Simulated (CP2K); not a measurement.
# SVWN5/def2-SVPD run of CH6Ge (methyl germane)

Wanted: a single-point energy of CH6Ge (methyl germane). 

Program for the calculation: CP2K 2026.2.

3 further runs of the same task are left out: 2 that didn't finish, 1 set aside as unsound or not needed.

**Measured values to compare with.**

From NIST CCCBDB, for the gas: dipole moment 0.64 D.

The runs below are set against these values where they give the same quantity.

**1. The system as given**

CH6Ge: 8 atoms, total charge 0, spin state singlet. SMILES: `[CH3][GeH3]`. Geometry: relaxed at PBE0-D4/def2-TZVP.

Bond lengths: C1–Ge2 1.953 Å, C1–H3 1.090 Å, C1–H4 1.090 Å, C1–H5 1.091 Å, Ge2–H6 1.539 Å, Ge2–H7 1.539 Å, Ge2–H8 1.539 Å. Some angles: C1–Ge2–H6 110.4°, C1–Ge2–H7 110.4°, C1–Ge2–H8 110.4°, Ge2–C1–H3 110.3°, Ge2–C1–H4 110.3°, Ge2–C1–H5 110.3°, H6–Ge2–H7 108.5°, H6–Ge2–H8 108.5°, H7–Ge2–H8 108.5°, H3–C1–H4 108.6°.

**2. The energy at SVWN5/def2-SVPD**

gas.inp

```
&GLOBAL
    PROJECT_NAME gas
    RUN_TYPE ENERGY
    PRINT_LEVEL MEDIUM
&END GLOBAL

&FORCE_EVAL
    METHOD QUICKSTEP
    &DFT
        BASIS_SET_FILE_NAME ./def2_svpd.basis
        POTENTIAL_FILE_NAME POTENTIAL
        &QS
            METHOD GAPW
            EPS_DEFAULT 1.0E-10
        &END QS
        &MGRID
            CUTOFF 280
            REL_CUTOFF 50
            NGRIDS 4
        &END MGRID
        &POISSON
            PERIODIC NONE
            POISSON_SOLVER MULTIPOLE
        &END POISSON
        &SCF
            SCF_GUESS ATOMIC
            EPS_SCF 1.0E-06
            MAX_SCF 40
            &OT
                MINIMIZER DIIS
                PRECONDITIONER FULL_ALL
            &END OT
            &OUTER_SCF
                EPS_SCF 1.0E-06
                MAX_SCF 10
            &END OUTER_SCF
        &END SCF
        &XC
            &XC_FUNCTIONAL
                &LDA_X
                &END LDA_X
                &LDA_C_VWN
                &END LDA_C_VWN
            &END XC_FUNCTIONAL
        &END XC
        &PRINT
            &MOMENTS
                PERIODIC F
                REFERENCE COM
                MAX_MOMENT 1
            &END MOMENTS
            &MO_CUBES
                NLUMO 5
                NHOMO -1
                WRITE_CUBE F
            &END MO_CUBES
            &LOWDIN ON
            &END LOWDIN
            &HIRSHFELD OFF
            &END HIRSHFELD
        &END PRINT
    &END DFT
    ! atoms, cell and kinds
    &SUBSYS
        ! box in angstrom
        &CELL
            ABC 11.8 11.1 12
            PERIODIC NONE
        &END CELL
        &COORD
            C      5.375600     5.914800     4.956550
            Ge     5.983400     5.542600     6.774650
            H      4.306400     6.128700     4.951450
            H      5.905300     6.776700     4.549550
            H      5.561900     5.055100     4.311950
            H      5.717200     6.752700     7.688050
            H      7.493600     5.244900     6.785650
            H      5.240800     4.323300     7.350050
        &END COORD
        &KIND C
            BASIS_SET def2-SVPD
            POTENTIAL ALL
            LEBEDEV_GRID 194
            RADIAL_GRID 100
        &END KIND
        &KIND Ge
            BASIS_SET def2-SVPD
            POTENTIAL ALL
            LEBEDEV_GRID 194
            RADIAL_GRID 100
        &END KIND
        &KIND H
            BASIS_SET def2-SVPD
            POTENTIAL ALL
            LEBEDEV_GRID 194
            RADIAL_GRID 100
        &END KIND
    &END SUBSYS
&END FORCE_EVAL
```

Started as:

```bash
OMP_NUM_THREADS=1 cp2k.psmp gas.inp > gas.out
```

Log:

```text
CP2K| version string:                                       CP2K version 2026.2
 CP2K| Input file name                                                   gas.inp

 GLOBAL| Basis set file name                                   ./def2_svpd.basis
 GLOBAL| Potential file name                                           POTENTIAL
 GLOBAL| Coordinate file name                                      __STD_INPUT__
 GLOBAL| Method name                                                        CP2K
 GLOBAL| Project name                                                        gas
 GLOBAL| Run type                                                         ENERGY
 GLOBAL| FFT library                                                       FFTW3
 GLOBAL| Diagonalization library                                       ScaLAPACK
 GLOBAL| Global print level                                               MEDIUM
 GLOBAL| Total number of message passing processes                             1
 GLOBAL| Number of threads for this process                                    1
 GLOBAL| CPU model name                                                  UNKNOWN

 CELL| Volume [angstrom^3]:                                          1571.760000
 CELL| Vector a [angstrom]:      11.800     0.000     0.000   |a| =    11.800000
 CELL| Vector b [angstrom]:       0.000    11.100     0.000   |b| =    11.100000
 CELL| Vector c [angstrom]:       0.000     0.000    12.000   |c| =    12.000000
 CELL| Angle (b,c), alpha [degree]:                                    90.000000
 CELL| Angle (a,c), beta  [degree]:                                    90.000000
 CELL| Angle (a,b), gamma [degree]:                                    90.000000
 CELL| Numerically orthorhombic:                                             YES
 CELL| Periodicity                                                          NONE

 GENERATE|  Preliminary Number of Bonds generated:                             0
 GENERATE|  Achieved consistency in connectivity generation.

 PW_GRID| Information for grid number                                          1
 PW_GRID| Cutoff [a.u.]                                                     22.1
 PW_GRID| spherical cutoff:                                                   NO
 PW_GRID|   Bounds   1              0      49                Points:          50
 PW_GRID|   Bounds   2              0      49                Points:          50
 PW_GRID|   Bounds   3              0      49                Points:          50
 PW_GRID| Volume element (a.u.^3)  0.8485E-01     Volume (a.u.^3)     10606.7624
 PW_GRID| Grid span                                                    HALFSPACE

 DFT| Spin restricted Kohn-Sham (RKS) calculation                            RKS
 DFT| Multiplicity                                                             1
 DFT| Number of spin states                                                    1
 DFT| Charge                                                                   0
 DFT| Self-interaction correction (SIC)                                       NO
 DFT| Cutoffs: density                                              1.000000E-10
 DFT|          gradient                                             1.000000E-10
 DFT|          tau                                                  1.000000E-10
 DFT|          cutoff_smoothing_range                               0.000000E+00
 DFT| XC density smoothing                                                  NONE
 DFT| XC derivatives                                                          PW

 FUNCTIONAL| LDA_X:
 FUNCTIONAL| {scale=1.000, spin-unpolarized}
 FUNCTIONAL| LDA_C_VWN:
 FUNCTIONAL| {scale=1.000, spin-unpolarized}

 QS| Method:                                                                GAPW
 QS| Density plane wave grid type                        NON-SPHERICAL FULLSPACE
 QS| Number of grid levels:                                                    4
 QS| Density cutoff [a.u.]:                                                140.0
 QS| Multi grid cutoff [a.u.]: 1) grid level                               140.0
 QS|                           2) grid level                                46.7
 QS|                           3) grid level                                15.6
 QS|                           4) grid level                                 5.2
 QS| Grid level progression factor:                                          3.0
 QS| Relative density cutoff [a.u.]:                                        25.0
 QS| Interaction thresholds: eps_pgf_orb:                                1.0E-05
 QS|                         eps_filter_matrix:                          0.0E+00
 QS|                         eps_core_charge:                            1.0E-12
 QS|                         eps_rho_gspace:                             1.0E-10
 QS|                         eps_rho_rspace:                             1.0E-10
 QS|                         eps_gvg_rspace:                             1.0E-05
 QS|                         eps_ppl:                                    1.0E-02
 QS|                         eps_ppnl:                                   1.0E-07
 QS| GAPW|      One center basis from orbital basis primitives
 QS| GAPW|                   eps_fit:                                    1.0E-04
 QS| GAPW|                   eps_iso:                                    1.0E-12
 QS| GAPW|                   eps_svd:                                    1.0E-08
 QS| GAPW|                   eps_cpc:                                    1.0E-10
 QS| GAPW|   atom-r-grid: quadrature:                                     GC_LOG
 QS| GAPW|      atom-s-grid:  max l :                                          4
[... 194 lines left out ...]
  Decoupling Energy:                                               0.0011415117
[... 3 lines left out ...]
  Decoupling Energy:                                               0.0001343008
[... 3 lines left out ...]
  Decoupling Energy:                                               0.0001946321
[... 3 lines left out ...]
  Decoupling Energy:                                               0.0004863743
[... 3 lines left out ...]
  Decoupling Energy:                                               0.0005218599
[... 3 lines left out ...]
  Decoupling Energy:                                               0.0004925729
[... 3 lines left out ...]
  Decoupling Energy:                                               0.0004491621
[... 3 lines left out ...]
  Decoupling Energy:                                               0.0003159940
[... 3 lines left out ...]
  Decoupling Energy:                                               0.0002129254
[... 3 lines left out ...]
  Decoupling Energy:                                               0.0001566838
[... 3 lines left out ...]
  Decoupling Energy:                                               0.0001151638
[... 3 lines left out ...]
  Decoupling Energy:                                               0.0000976143
[... 3 lines left out ...]
  Decoupling Energy:                                               0.0000916410
[... 3 lines left out ...]
  Decoupling Energy:                                               0.0000834123
[... 3 lines left out ...]
  Decoupling Energy:                                               0.0000744659
[... 3 lines left out ...]
  Decoupling Energy:                                               0.0000693197
[... 3 lines left out ...]
  Decoupling Energy:                                               0.0000664807
[... 3 lines left out ...]
  Decoupling Energy:                                               0.0000646804
[... 3 lines left out ...]
  Decoupling Energy:                                               0.0000620244
[... 3 lines left out ...]
  Decoupling Energy:                                               0.0000611034
[... 15 lines left out ...]
  Core Hamiltonian energy:                                  -1707.58359671174799
[... 1 line left out ...]
  Exchange-correlation energy:                                -16.69149098564949
[... 6 lines left out ...]
  outer SCF iter =    1 RMS gradient =   0.20E-02 energy =      -2114.2325581906
[... 14 lines left out ...]
  Decoupling Energy:                                               0.0000616807
[... 3 lines left out ...]
  Decoupling Energy:                                               0.0000686533
[... 3 lines left out ...]
  Decoupling Energy:                                               0.0000232252
[... 3 lines left out ...]
  Decoupling Energy:                                               0.0000064172
[... 3 lines left out ...]
  Decoupling Energy:                                               0.0000061588
[... 3 lines left out ...]
  Decoupling Energy:                                               0.0000061065
[... 1 line left out ...]
  Decoupling Energy:                                               0.0000061052
    12 OT DIIS     0.15E+00    0.9     0.00000587     -2114.8475022120 -1.46E-08
  Decoupling Energy:                                               0.0000061083
    13 OT DIIS     0.15E+00    0.9     0.00000212     -2114.8475022098  2.25E-09
  Decoupling Energy:                                               0.0000061068
    14 OT DIIS     0.15E+00    0.9     0.00000079     -2114.8475022085  1.25E-09

  *** SCF run converged in    14 steps ***

  Electronic density on regular grids:        -26.0128852622       17.9871147378
  Core density on regular grids:               44.0000000000        0.0000000000
  Hard and soft densities (Lebedev):          -76.5894672311      -58.6023539119
  Total Rho_soft + Rho1_hard - Rho1_soft      -43.9999985815
  Total charge density (r-space):               0.0000014185
  Total Rho_soft + Rho0_soft (g-space):         0.0000013337

  Overlap energy of the core charge distribution:               0.00001756866362
  Self energy of the core charge distribution:               -572.51089921754760
  Core Hamiltonian energy:                                  -1707.86821463918773
  Hartree energy:                                             126.29391746225836
  Exchange-correlation energy:                                -16.78168130562711

  GAPW| Exc from hard and soft atomic rho1:                   -66.22828640975899
  GAPW| local Eh = 1 center integrals:                        122.24764433266871

  Total energy:                                             -2114.84750220853039

  outer SCF iter =    2 RMS gradient =   0.79E-06 energy =      -2114.8475022085
  outer SCF loop converged in   2 iterations or   54 steps

 !-----------------------------------------------------------------------------!
                     Mulliken Population Analysis

 #  Atom  Element  Kind  Atomic population                           Net charge
       1     C        1          5.921933                              0.078067
       2     Ge       2         32.439815                             -0.439815
       3     H        3          1.033309                             -0.033309
[... 4 lines of this table left out ...]
       8     H        3          0.846315                              0.153685
 # Total charge                             44.000000                  0.000000

 !-----------------------------------------------------------------------------!

 LOWDIN POPULATION ANALYSIS

 #  Atom  Element  Kind  Atomic population                           Net charge
       1     C        1          6.076974                             -0.076974
       2     Ge       2         31.402341                              0.597659
       3     H        3          1.067615                             -0.067615
[... 4 lines of this table left out ...]
       8     H        3          1.106068                             -0.106068
 # Total charge                             44.000000                  0.000000

 ELECTRIC/MAGNETIC MOMENTS
  Reference Point [Bohr]             11.11970717     10.58868032     12.24202134
  Charges
    Electronic=    -44.00000000    Core=    44.00000000    Total=     0.00000000
  Dipoles are based on the traditional operator.
  Dipole moment [Debye]
    X= -0.2202752E+00 Y=  0.1356731E+00 Z= -0.6634902E+00  Total=      0.7121429

  Eigenvalues of the occupied subspace spin            1
 ---------------------------------------------
    -396.26636455    -49.06146497    -43.74534541    -43.74534386
     -43.74518006     -9.78361184     -5.93127923     -4.16702920
      -4.16702600     -4.16651249     -1.09224844     -1.09224167
      -1.09179628     -1.08966182     -1.08965807     -0.62697057
      -0.48741450     -0.36827464     -0.36825401     -0.29030654
      -0.29029112     -0.28720471
 Fermi Energy [eV] :   -7.815238

  Using OT eigensolver for additional unoccupied orbitals spin            1
  Lowest Eigenvalues of the unoccupied subspace spin            1
 -----------------------------------------------------
 WARNING : did not converge in ot_eigensolver
 number of iterations          299  exceeded maximum
 current gradient / target gradient   3.2252005606205227E-004  /    1.0000000000000001E-005
      -0.01335451      0.00154048      0.02414965      0.02416342
       0.05285553

 HOMO - LUMO gap [eV] :    7.451843

 ENERGY| Total FORCE_EVAL ( QS ) energy [hartree]          -2114.847502208530386

 MEMORY| Estimated peak process memory [MiB]                                 793

 -------------------------------------------------------------------------------
 ----                             MULTIGRID INFO                            ----
 -------------------------------------------------------------------------------
 count for grid        1:           9815          cutoff [a.u.]          140.00
 count for grid        2:           1314          cutoff [a.u.]           46.67
 count for grid        3:           1028          cutoff [a.u.]           15.56
 count for grid        4:            383          cutoff [a.u.]            5.19
 total gridlevel count  :          12540

 -------------------------------------------------------------------------------
 -                                                                             -
 -                                T I M I N G                                  -
 -                                                                             -
 -------------------------------------------------------------------------------
 SUBROUTINE                       CALLS  ASD         SELF TIME        TOTAL TIME
                                MAXIMUM       AVERAGE  MAXIMUM  AVERAGE  MAXIMUM
 CP2K                                 1  1.0    0.032    0.032   50.370   50.370
 qs_energies                          1  2.0    0.000    0.000   49.893   49.893
 scf_env_do_scf                       1  3.0    0.000    0.000   48.161   48.161
 scf_env_do_scf_inner_loop           54  4.0    0.004    0.004   46.631   46.631
 qs_ks_update_qs_env                 56  5.0    0.000    0.000   38.322   38.322
 rebuild_ks_matrix                   54  6.0    0.000    0.000   38.318   38.318
 qs_ks_build_kohn_sham_matrix        54  7.0    0.008    0.008   38.318   38.318
 fft_wrap_pw1pw2                    599  9.4    0.010    0.010   17.254   17.254
 xc_functional_eval                1836 10.1    0.007    0.007   16.373   16.373
 libxc_lda_eval                    1836 11.1   16.361   16.361   16.366   16.366
 fft_wrap_pw1pw2_140                272 10.2    0.117    0.117   16.017   16.017
 qs_vxc_create                       54  8.0    0.001    0.001   13.972   13.972
 xc_vxc_pw_create                    54  9.0    0.307    0.307   13.971   13.971
 xc_rho_set_and_dset_create          54 10.0    0.003    0.003   13.618   13.618
 fft3d_s                            600 11.3   10.149   10.149   10.159   10.159
 -------------------------------------------------------------------------------

 -------------------------------------------------------------------------------
```

Run time: 51 s. Hardware: 1 thread of Arm Neoverse V1, shared host; peak memory 0.77 GiB.

**3. Outcome**

Level: SVWN5/def2-SVPD.

| quantity | value |
| --- | --- |
| total energy | -2114.84750 Eh |
| dipole moment | 0.71 D |
| HOMO energy | -7.82 eV |
| LUMO energy | -0.36 eV |
| HOMO–LUMO gap | 7.45 eV |

What this shows: The measured dipole moment is 0.64 D (NIST CCCBDB); the computed value is 0.07 D (11 %) too high.
